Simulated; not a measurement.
# HfIr3: response properties

This session takes HfIr3 and sets out to relax the cell, tighten the relaxation for response calculations, get the zone-centre modes, read the electric field gradients at the nuclei and get the elastic tensor.

Computed with an electronic-structure code (DFT LDA, scalar-relativistic, plane waves, PAW, unless a step's input says otherwise).

### 1 The structure to begin with

Symmetry: Pm-3m, No. 221, cubic system. The conventional cell has a = 3.926 Å, b = 3.926 Å, c = 3.926 Å, α = 90.00°, β = 90.00°, γ = 90.00°. Hf (site symmetry m-3m) is surrounded by 12 Ir at 2.78 Å. Around Ir (site symmetry 4/mmm) lie 4 Hf at 2.78 Å and 8 Ir at 2.78 Å.

Structure file:

```cif
data_structure
_symmetry_space_group_name_H-M 'Pm-3m'
_symmetry_Int_Tables_number 221
_cell_length_a 3.9260
_cell_length_b 3.9260
_cell_length_c 3.9260
_cell_angle_alpha 90.000
_cell_angle_beta 90.000
_cell_angle_gamma 90.000
_cell_volume 60.51
loop_
_atom_site_label
_atom_site_type_symbol
_atom_site_symmetry_multiplicity
_atom_site_Wyckoff_symbol
_atom_site_fract_x
_atom_site_fract_y
_atom_site_fract_z
_atom_site_occupancy
Hf1 Hf 1 a 0.00000 0.00000 0.00000 1
Ir1 Ir 3 c 0.00000 0.50000 0.50000 1
```

The structure comes from the Crystallography Open Database.

### 2 Quick check of gap, pressure and forces

File input.yaml:

```yaml
crystal:
  lattice:
    - [3.926, 0.0, 0.0]
    - [0.0, 3.926, 0.0]
    - [0.0, 0.0, 3.926]
  atoms:
    - { symbol: Hf, position: [0.0, 0.0, 0.0] }
    - { symbol: Ir, position: [0.0, 0.5, 0.5] }
    - { symbol: Ir, position: [0.5, 0.0, 0.5] }
    - { symbol: Ir, position: [0.5, 0.5, 0.0] }
basis:
  ecutwfc: 420
kpoints:
  mp_grid: { grid: [6, 6, 6] }
hamiltonian:
  xc: lda
scf:
  occupations: { method: gaussian, width: 0.1 }
output:
  forces: true
  stress: true
  eigenvalues: true
```

Started as:

```bash
dft run input.yaml --threads 1 --pin off --max-ram 3072MiB --backend cpu --events-out ev --progress --plain --runs-dir out
```

The log of the run, cut to the lines that bear on the results:

```text
Warning: RAYON_NUM_THREADS=1 ignored (pool sized by the plan → 1); use --threads N
[...]
Pseudopotentials: kind: paw
Pseudopotential: Hf, paw, valence charge 26, recommended cutoff 420 eV (normal), Hf.paw
Pseudopotential: Ir, paw, valence charge 17, recommended cutoff 420 eV (normal), Ir.paw
Functional definition: SPW92
[...]
Crystal: 4 atoms, lattice volume = 60.513 Å³
Basis set: ecut = 420 eV, 1213 PW (Γ)
Bands: 47, of which v1, the nominal top of the filled ones, is band 39 counted from 1 (38 counted from 0)
Symmetry: 48 space group operations
Space group: Pm-3m (ITA 221), of the structure as read, at distance tolerance 3.9e-5 Å
k-points: 20 of 216
[...]
SCF converged after 7 iterations
Free energy (F): -50470.204169 eV
[...]
E sigma→0 (E₀):  -50470.196967 eV
Entropy (-TS):   -0.014405 eV (-3.601 meV/atom)
Fermi energy:    24.427325 eV
[...]
--- Forces (eV/Å), atoms counted from 1 ---
  atom   1  Hf     0.00000000    -0.00000000     0.00000000
  atom   2  Ir     0.00000000    -0.00000000     0.00000000
  atom   3  Ir     0.00000000    -0.00000000     0.00000000
  atom   4  Ir     0.00000000    -0.00000000    -0.00000000
[...]
--- Stress (GPa, compression-positive) ---
       -6.350741       0.000000       0.000000
       -0.000000      -6.350741       0.000000
        0.000000       0.000000      -6.350741
  P = ⅓ Tr σ = -6.3507 GPa (-63.507 kbar)
--- Band table (eV; the first three rows and the last of 20) ---
[...]
```

Wall time 2.6 s (1 thread of Arm Neoverse V2, shared host); peak memory 0.34 GiB.

The probe gives pressure -6.4 GPa, largest force 0.00 eV/Å, gap on this mesh none (metal). By this gap the next run takes a mesh of 12×12×12.

[end of part 1 of 4]
